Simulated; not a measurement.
# C12H25Br: one molecule under many settings

Aim: run C12H25Br under a spread of inputs, and see what each costs and gives.

The runs use an electronic-structure code, Gaussian basis; the settings change from run to run.

## Step 1: The geometry

The structure was relaxed beforehand with PBE0-D4 in a triple-zeta def2 set.

SMILES `CCCCCCCCCCCCBr`, 38 atoms, charge 0, spin multiplicity 1.

Atoms are counted from 1 here; the program's logs count them from 0.

Bond lengths: C1–C2 1.519 Å, C1–H14 1.094 Å, C1–H15 1.094 Å, C1–H16 1.092 Å, C2–C3 1.520 Å, C2–H17 1.096 Å, C2–H18 1.096 Å, C3–C4 1.521 Å, C3–H19 1.096 Å, C3–H20 1.098 Å, C4–C5 1.522 Å, C4–H21 1.098 Å, C4–H22 1.096 Å, C5–C6 1.521 Å, C5–H23 1.097 Å, C5–H24 1.096 Å, C6–C7 1.520 Å, C6–H25 1.097 Å and more. Angles: C2–C1–H14 111.1°, C2–C1–H15 111.1°, C2–C1–H16 111.7°, H14–C1–H15 107.4°, H14–C1–H16 107.7°, H15–C1–H16 107.7°, C1–C2–C3 113.1°, C1–C2–H17 109.6°, C1–C2–H18 109.7°, C3–C2–H17 109.1°, C3–C2–H18 109.2°, H17–C2–H18 105.9°, C2–C3–C4 113.1°, C2–C3–H19 108.9°, C2–C3–H20 109.3°, C4–C3–H19 110.1°, C4–C3–H20 109.2°, H19–C3–H20 106.0° and more.

Coordinates:

```
C     0.2568   -3.7332   -4.1327
C     1.1708   -2.6317   -3.6247
C     1.0398   -2.3906   -2.1298
C     1.9494   -1.2834   -1.6211
C     1.9089   -1.0759   -0.1135
C     0.5670   -0.6018    0.4224
C     0.6013   -0.3090    1.9137
C    -0.7500    0.0621    2.5132
C    -1.4281    1.2810    1.8970
C    -0.6155    2.5603    2.0150
C    -1.2727    3.7774    1.3808
C    -2.6382    4.1389    1.9148
Br   -2.6104    4.5570    3.8224
H    -0.7931   -3.4931   -3.9415
H     0.4715   -4.6834   -3.6353
H     0.3711   -3.8884   -5.2081
H     0.9558   -1.6988   -4.1594
H     2.2127   -2.8795   -3.8593
H    -0.0052   -2.1551   -1.8981
H     1.2665   -3.3205   -1.5917
H     1.6883   -0.3428   -2.1232
H     2.9792   -1.5090   -1.9218
H     2.1878   -2.0108    0.3889
H     2.6760   -0.3441    0.1660
H     0.2636    0.2964   -0.1295
H    -0.2051   -1.3541    0.2241
H     1.3307    0.4856    2.1087
H     0.9824   -1.1923    2.4390
H    -1.4248   -0.7967    2.4202
H    -0.6259    0.2351    3.5883
H    -2.3942    1.4146    2.3947
H    -1.6548    1.0884    0.8413
H     0.3613    2.4241    1.5411
H    -0.4169    2.7677    3.0721
H    -0.6120    4.6439    1.4758
H    -1.4014    3.6004    0.3039
H    -3.3582    3.3299    1.8111
H    -3.0347    5.0313    1.4352
```

## Step 2: B97M-V/def2-mTZVP

The input, in.yaml:

```yaml
crystal:
  periodic: [false, false, false]
  atoms:
    - {symbol: C, position_ang: [0.256768, -3.733161, -4.132726]}
    - {symbol: C, position_ang: [1.170759, -2.631698, -3.624734]}
    - {symbol: C, position_ang: [1.039797, -2.390627, -2.129826]}
    - {symbol: C, position_ang: [1.949391, -1.283408, -1.621107]}
    - {symbol: C, position_ang: [1.908908, -1.075866, -0.113455]}
    - {symbol: C, position_ang: [0.566996, -0.601762, 0.422422]}
    - {symbol: C, position_ang: [0.601264, -0.308953, 1.913729]}
    - {symbol: C, position_ang: [-0.749952, 0.062112, 2.513176]}
    - {symbol: C, position_ang: [-1.428096, 1.281041, 1.897006]}
    - {symbol: C, position_ang: [-0.615466, 2.560253, 2.014997]}
    - {symbol: C, position_ang: [-1.272667, 3.777396, 1.380788]}
    - {symbol: C, position_ang: [-2.638178, 4.138861, 1.914783]}
    - {symbol: Br, position_ang: [-2.610384, 4.557005, 3.822352]}
    - {symbol: H, position_ang: [-0.793113, -3.493085, -3.941500]}
    - {symbol: H, position_ang: [0.471495, -4.683396, -3.635262]}
    - {symbol: H, position_ang: [0.371052, -3.888352, -5.208054]}
    - {symbol: H, position_ang: [0.955816, -1.698819, -4.159377]}
    - {symbol: H, position_ang: [2.212658, -2.879521, -3.859273]}
    - {symbol: H, position_ang: [-0.005168, -2.155100, -1.898116]}
    - {symbol: H, position_ang: [1.266518, -3.320450, -1.591725]}
    - {symbol: H, position_ang: [1.688337, -0.342839, -2.123167]}
    - {symbol: H, position_ang: [2.979213, -1.509018, -1.921828]}
    - {symbol: H, position_ang: [2.187845, -2.010808, 0.388930]}
    - {symbol: H, position_ang: [2.676022, -0.344067, 0.166028]}
    - {symbol: H, position_ang: [0.263603, 0.296356, -0.129465]}
    - {symbol: H, position_ang: [-0.205146, -1.354119, 0.224064]}
    - {symbol: H, position_ang: [1.330708, 0.485581, 2.108736]}
    - {symbol: H, position_ang: [0.982427, -1.192303, 2.438952]}
    - {symbol: H, position_ang: [-1.424765, -0.796687, 2.420226]}
    - {symbol: H, position_ang: [-0.625855, 0.235067, 3.588300]}
    - {symbol: H, position_ang: [-2.394189, 1.414617, 2.394718]}
    - {symbol: H, position_ang: [-1.654794, 1.088428, 0.841281]}
    - {symbol: H, position_ang: [0.361321, 2.424076, 1.541078]}
    - {symbol: H, position_ang: [-0.416852, 2.767699, 3.072095]}
    - {symbol: H, position_ang: [-0.611976, 4.643935, 1.475788]}
    - {symbol: H, position_ang: [-1.401446, 3.600401, 0.303928]}
    - {symbol: H, position_ang: [-3.358196, 3.329912, 1.811054]}
    - {symbol: H, position_ang: [-3.034667, 5.031255, 1.435227]}
basis:
  gaussian: {orbitals: def2-mTZVP}
hamiltonian: {xc: {name: B97M-V}}
output: {forces: true}
```

Run with:

```sh
$ dft run in.yaml --threads 11 --pin off --events-out ev --progress --plain --max-ram 174080MiB --backend cuda --devices 0, --max-vram 75GiB
```

The program printed:

```text
Functional definition: B97M-V
  name "B97M-V"
  cite "Mardirossian & Head-Gordon, J. Chem. Phys. 142, 074111 (2015) doi:10.1063/1.4907719"
  cite "Becke, J. Chem. Phys. 107, 8554 (1997) doi:10.1063/1.475007"
  cite "Vydrov & Van Voorhis, J. Chem. Phys. 133, 244103 (2010) doi:10.1063/1.3521275"
  # Of w^i u^j: cxij and so on, Table III.
  parameter cx00 = 1.000
  parameter cx01 = 1.308
  parameter cx02 = 1.901
  parameter cx10 = 0.416
  parameter cx11 = 3.070
  parameter css00 = 1.000
  parameter css02 = -1.855
  parameter css10 = -5.668
  parameter css32 = -20.497
  parameter css42 = -20.364
  parameter cos00 = 1.000
  parameter cos01 = 1.573
  parameter cos03 = -6.298
  parameter cos10 = 2.535
  parameter cos32 = -6.427
  parameter b = 6.0
  parameter c = 0.01
  gx(w, u) = cx00 + cx01*u + cx02*u^2 + (cx10 + cx11*u)*w
  gss(w, u) = css00 + css02*u^2 + css10*w + (css32*w^3 + css42*w^4)*u^2
  gos(w, u) = cos00 + cos01*u + cos03*u^3 + cos10*w + cos32*w^3*u^2
  exchange = spin_sum(e_x_unif_s*gx(b97_w, b97_u_x))
  correlation = spin_sum(e_c_pw_mod_same_spin*gss(b97_w, b97_u_same))
      + integral(e_c_pw_mod_opposite_spin*gos(b97_w_opposite, b97_u_opposite)) + vv10(b, c)
3674 factors; their error is unknown
mean field evaluation 1: about -82856.9980 eV, gradient 1.2e2 eV
mean field evaluation 2: about -82813.7312 eV, gradient 1.7e2 eV
mean field evaluation 4: about -82890.3834 eV, gradient 9.1e0 eV
mean field evaluation 8: about -82890.6308 eV, gradient 3.4e-1 eV
mean field evaluation 16: about -82890.3788 eV, gradient 9.3e-4 eV
mean field -82890.37877149 eV, -3046.1652347355 hartree, gradient 3.7e-5 eV, S^2 0.000000; 0 other end points of the search recorded, 0 dependent functions left out
the calculation of the forces begins
reference -82890.37888396 eV, -3046.1652388688 hartree; 66, 66 occupied and 273, 273 virtual orbitals, 3674 factors
Total energy: -82890.37888396 eV, -3046.1652388688 hartree
Atom 0 at     0.256768    -3.733161    -4.132726 Å, force     0.035738     0.039174     0.013097 eV/Å
Atom 1 at     1.170759    -2.631698    -3.624734 Å, force    -0.036207    -0.034563     0.023432 eV/Å
Atom 2 at     1.039797    -2.390627    -2.129826 Å, force     0.028238     0.041912    -0.038928 eV/Å
Atom 3 at     1.949391    -1.283408    -1.621107 Å, force    -0.020081    -0.038322     0.032801 eV/Å
Atom 4 at     1.908908    -1.075866    -0.113455 Å, force    -0.033785     0.016989    -0.035371 eV/Å
Atom 5 at     0.566996    -0.601762     0.422422 Å, force     0.054276    -0.013822     0.043814 eV/Å
Atom 6 at     0.601264    -0.308953     1.913729 Å, force    -0.038018     0.005552    -0.022410 eV/Å
Atom 7 at    -0.749952     0.062112     2.513176 Å, force     0.015137     0.013060    -0.023388 eV/Å
Atom 8 at    -1.428096     1.281041     1.897006 Å, force     0.039275     0.010862     0.034070 eV/Å
Atom 9 at    -0.615466     2.560253     2.014997 Å, force    -0.028362    -0.008827    -0.012439 eV/Å
Atom 10 at    -1.272667     3.777396     1.380788 Å, force    -0.012117    -0.001412     0.027579 eV/Å
Atom 11 at    -2.638178     4.138861     1.914783 Å, force    -0.041935    -0.043443    -0.249391 eV/Å
Atom 12 at    -2.610384     4.557005     3.822352 Å, force     0.016354     0.035516     0.206004 eV/Å
Atom 13 at    -0.793113    -3.493085    -3.941500 Å, force     0.114764    -0.039241    -0.024918 eV/Å
Atom 14 at     0.471495    -4.683396    -3.635262 Å, force    -0.035026     0.104112    -0.062083 eV/Å
Atom 15 at     0.371052    -3.888352    -5.208054 Å, force    -0.028515     0.003493     0.131295 eV/Å
Atom 16 at     0.955816    -1.698819    -4.159377 Å, force     0.032165    -0.077201     0.046155 eV/Å
Atom 17 at     2.212658    -2.879521    -3.859273 Å, force    -0.086555     0.034818     0.016249 eV/Å
Atom 18 at    -0.005168    -2.155100    -1.898116 Å, force     0.078668    -0.034231    -0.016966 eV/Å
Atom 19 at     1.266518    -3.320450    -1.591725 Å, force    -0.030891     0.065865    -0.029501 eV/Å
Atom 20 at     1.688337    -0.342839    -2.123167 Å, force     0.026465    -0.067188     0.031225 eV/Å
Atom 21 at     2.979213    -1.509018    -1.921828 Å, force    -0.086515     0.029210     0.008884 eV/Å
Atom 22 at     2.187845    -2.010808     0.388930 Å, force    -0.013710     0.071812    -0.031151 eV/Å
Atom 23 at     2.676022    -0.344067     0.166028 Å, force    -0.058387    -0.067568    -0.004653 eV/Å
Atom 24 at     0.263603     0.296356    -0.129465 Å, force     0.012514    -0.062849     0.023135 eV/Å
Atom 25 at    -0.205146    -1.354119     0.224064 Å, force     0.039508     0.070534     0.013346 eV/Å
Atom 26 at     1.330708     0.485581     2.108736 Å, force    -0.043229    -0.077087    -0.012800 eV/Å
Atom 27 at     0.982427    -1.192303     2.438952 Å, force    -0.015698     0.077988    -0.044314 eV/Å
Atom 28 at    -1.424765    -0.796687     2.420226 Å, force     0.058334     0.065775     0.020204 eV/Å
Atom 29 at    -0.625855     0.235067     3.588300 Å, force    -0.022453    -0.021373    -0.086632 eV/Å
Atom 30 at    -2.394189     1.414617     2.394718 Å, force     0.073259    -0.016182    -0.053943 eV/Å
Atom 31 at    -1.654794     1.088428     0.841281 Å, force    -0.006105     0.026407     0.074887 eV/Å
Atom 32 at     0.361321     2.424076     1.541078 Å, force    -0.076913     0.015878     0.049093 eV/Å
Atom 33 at    -0.416852     2.767699     3.072095 Å, force     0.007404    -0.032973    -0.102576 eV/Å
Atom 34 at    -0.611976     4.643935     1.475788 Å, force    -0.063713    -0.085963    -0.027176 eV/Å
Atom 35 at    -1.401446     3.600401     0.303928 Å, force     0.020507     0.019352     0.085147 eV/Å
Atom 36 at    -3.358196     3.329912     1.811054 Å, force     0.086441     0.123533    -0.032168 eV/Å
Atom 37 at    -3.034667     5.031255     1.435227 Å, force     0.039165    -0.149596     0.030392 eV/Å
Dipole moment:     0.070355    -0.135256    -0.404643 e Å
```

It took 3.6 s on 1 × H100 with 11 threads of AMD EPYC 7R13, shared host.

Largest force 0.257 eV/Å, dipole 2.08 D.

## Step 3: RPA/def2-SVPD

Options: charge +1, multiplicity 2, high accuracy.

in.yaml, as its differences from that of step 2:

```diff
@@ -42,4 +42,7 @@
 basis:
-  gaussian: {orbitals: def2-mTZVP}
-hamiltonian: {xc: {name: B97M-V}}
-output: {forces: true}
+  gaussian: {orbitals: def2-SVPD}
+total_charge: 1
+magnetization: {spin_polarized: true, initial_magnetization: 1}
+hamiltonian: {xc: {name: HSE06}}
+correlation: {method: rpa}
+accuracy: high
```

Launched as before.

The program printed, cut to the lines that bear on the results:

```text
Functional definition: HSE06
  name "HSE06"
  cite "Heyd, Scuseria & Ernzerhof, J. Chem. Phys. 118, 8207 (2003) doi:10.1063/1.1564060"
  cite "Krukau, Vydrov, Izmaylov & Scuseria, J. Chem. Phys. 125, 224106 (2006) doi:10.1063/1.2404663"
  cite "Heyd & Scuseria, J. Chem. Phys. 120, 7274 (2004) doi:10.1063/1.1668634"
  cite "Ernzerhof & Perdew, J. Chem. Phys. 109, 3313 (1998) doi:10.1063/1.476928"
[...]
mean field -82848.86536725 eV, -3044.6396452687 hartree, gradient 2.5e-8 eV, S^2 0.751678; 10 other end points of the search recorded, 0 dependent functions left out
21 core orbitals not correlated: weight in the atoms' cores, before any rotation towards them, 1.000 or more for the frozen orbitals, at most 0.000 for the correlated occupied ones
reference -82731.37186014 eV, -3040.3218385222 hartree; 45, 44 occupied and 415, 416 virtual orbitals, 9621 factors
Total energy: -82817.53616508 eV, -3043.4883183243 hartree
```

It took 75 s on 1 × H100 with 11 threads of AMD EPYC 7R13, shared host; peak host memory 8.4 GiB.

⟨S²⟩ 0.752.

## Step 4: rPW86-PBE/def2-mTZVPP

This run has D3(BJ) dispersion.

in.yaml, as its differences from that of step 3:

```diff
@@ -42,7 +42,4 @@
 basis:
-  gaussian: {orbitals: def2-SVPD}
-total_charge: 1
-magnetization: {spin_polarized: true, initial_magnetization: 1}
-hamiltonian: {xc: {name: HSE06}}
-correlation: {method: rpa}
-accuracy: high
+  gaussian: {orbitals: def2-mTZVPP}
+hamiltonian: {xc: {name: rPW86-PBE}, dispersion: d3bj}
+output: {forces: true}
```

Launched as before.

The program printed:

```text
Functional definition: rPW86-PBE
  name "rPW86-PBE"
  cite "Murray, Lee & Langreth, J. Chem. Theory Comput. 5, 2754 (2009) doi:10.1021/ct900365q"
  cite "Perdew, Burke & Ernzerhof, Phys. Rev. Lett. 77, 3865 (1996) doi:10.1103/PhysRevLett.77.3865"
  parent pbe
  exchange = rpw86_x
  correlation = pbe_c
4024 factors; their error is unknown
mean field evaluation 1: about -82908.9235 eV, gradient 1.4e2 eV
mean field evaluation 2: about -82818.7613 eV, gradient 2.3e2 eV
mean field evaluation 4: about -82955.8303 eV, gradient 1.5e1 eV
mean field evaluation 8: about -82956.3993 eV, gradient 4.2e-1 eV
mean field evaluation 16: about -82956.2689 eV, gradient 5.1e-3 eV
mean field -82956.26886188 eV, -3048.5866508955 hartree, gradient 1.4e-5 eV, S^2 0.000000; 0 other end points of the search recorded, 0 dependent functions left out
the calculation of the forces begins
reference -82956.26904740 eV, -3048.5866577133 hartree; 66, 66 occupied and 323, 323 virtual orbitals, 4024 factors
Total energy: -82957.30163026 eV, -3048.6246044334 hartree
Atom 0 at     0.256768    -3.733161    -4.132726 Å, force    -0.130707    -0.163651    -0.093490 eV/Å
Atom 1 at     1.170759    -2.631698    -3.624734 Å, force     0.131862     0.106117    -0.162943 eV/Å
Atom 2 at     1.039797    -2.390627    -2.129826 Å, force    -0.120036    -0.123859     0.130850 eV/Å
Atom 3 at     1.949391    -1.283408    -1.621107 Å, force     0.142389     0.137604    -0.133390 eV/Å
Atom 4 at     1.908908    -1.075866    -0.113455 Å, force     0.199791    -0.042000     0.120721 eV/Å
Atom 5 at     0.566996    -0.601762     0.422422 Å, force    -0.159497     0.029564    -0.112122 eV/Å
Atom 6 at     0.601264    -0.308953     1.913729 Å, force     0.168823    -0.027574     0.137025 eV/Å
Atom 7 at    -0.749952     0.062112     2.513176 Å, force    -0.109305    -0.138296     0.193812 eV/Å
Atom 8 at    -1.428096     1.281041     1.897006 Å, force    -0.192582    -0.019622    -0.086059 eV/Å
Atom 9 at    -0.615466     2.560253     2.014997 Å, force     0.207145     0.012518     0.079472 eV/Å
Atom 10 at    -1.272667     3.777396     1.380788 Å, force     0.076439     0.134448    -0.189846 eV/Å
Atom 11 at    -2.638178     4.138861     1.914783 Å, force    -0.187312    -0.040496    -0.491455 eV/Å
Atom 12 at    -2.610384     4.557005     3.822352 Å, force    -0.022177     0.199723     0.851691 eV/Å
Atom 13 at    -0.793113    -3.493085    -3.941500 Å, force    -0.162686     0.025403     0.022231 eV/Å
Atom 14 at     0.471495    -4.683396    -3.635262 Å, force     0.023913    -0.148484     0.066970 eV/Å
Atom 15 at     0.371052    -3.888352    -5.208054 Å, force     0.007262    -0.035271    -0.166492 eV/Å
Atom 16 at     0.955816    -1.698819    -4.159377 Å, force    -0.020913     0.137346    -0.086313 eV/Å
Atom 17 at     2.212658    -2.879521    -3.859273 Å, force     0.157170    -0.029554    -0.045329 eV/Å
Atom 18 at    -0.005168    -2.155100    -1.898116 Å, force    -0.164883     0.028869     0.044241 eV/Å
Atom 19 at     1.266518    -3.320450    -1.591725 Å, force     0.020069    -0.135041     0.087806 eV/Å
Atom 20 at     1.688337    -0.342839    -2.123167 Å, force    -0.027103     0.143694    -0.076349 eV/Å
Atom 21 at     2.979213    -1.509018    -1.921828 Å, force     0.160193    -0.024474    -0.050774 eV/Å
Atom 22 at     2.187845    -2.010808     0.388930 Å, force     0.053456    -0.137417     0.077730 eV/Å
Atom 23 at     2.676022    -0.344067     0.166028 Å, force     0.124274     0.105893     0.049412 eV/Å
Atom 24 at     0.263603     0.296356    -0.129465 Å, force    -0.058367     0.131268    -0.090610 eV/Å
Atom 25 at    -0.205146    -1.354119     0.224064 Å, force    -0.130104    -0.108333    -0.036906 eV/Å
Atom 26 at     1.330708     0.485581     2.108736 Å, force     0.120736     0.120356     0.040386 eV/Å
Atom 27 at     0.982427    -1.192303     2.438952 Å, force     0.068653    -0.128072     0.086534 eV/Å
Atom 28 at    -1.424765    -0.796687     2.420226 Å, force    -0.100828    -0.135135    -0.004414 eV/Å
Atom 29 at    -0.625855     0.235067     3.588300 Å, force     0.010080     0.021531     0.168947 eV/Å
Atom 30 at    -2.394189     1.414617     2.394718 Å, force    -0.160075     0.017682     0.068108 eV/Å
Atom 31 at    -1.654794     1.088428     0.841281 Å, force    -0.050377    -0.025579    -0.161609 eV/Å
Atom 32 at     0.361321     2.424076     1.541078 Å, force     0.160506    -0.020706    -0.065519 eV/Å
Atom 33 at    -0.416852     2.767699     3.072095 Å, force     0.046854     0.025604     0.158537 eV/Å
Atom 34 at    -0.611976     4.643935     1.475788 Å, force     0.108461     0.137036    -0.001508 eV/Å
Atom 35 at    -1.401446     3.600401     0.303928 Å, force    -0.006595    -0.025075    -0.169192 eV/Å
Atom 36 at    -3.358196     3.329912     1.811054 Å, force    -0.116007    -0.121931    -0.056152 eV/Å
Atom 37 at    -3.034667     5.031255     1.435227 Å, force    -0.068524     0.115915    -0.104003 eV/Å
Dipole moment:     0.086110    -0.146875    -0.405406 e Å
```

Run time: 3.6 s. Hardware: 1 × H100 with 11 threads of AMD EPYC 7R13, shared host.

Largest force 0.875 eV/Å, dipole 2.11 D.

(Part 1 of 3 ends here.)
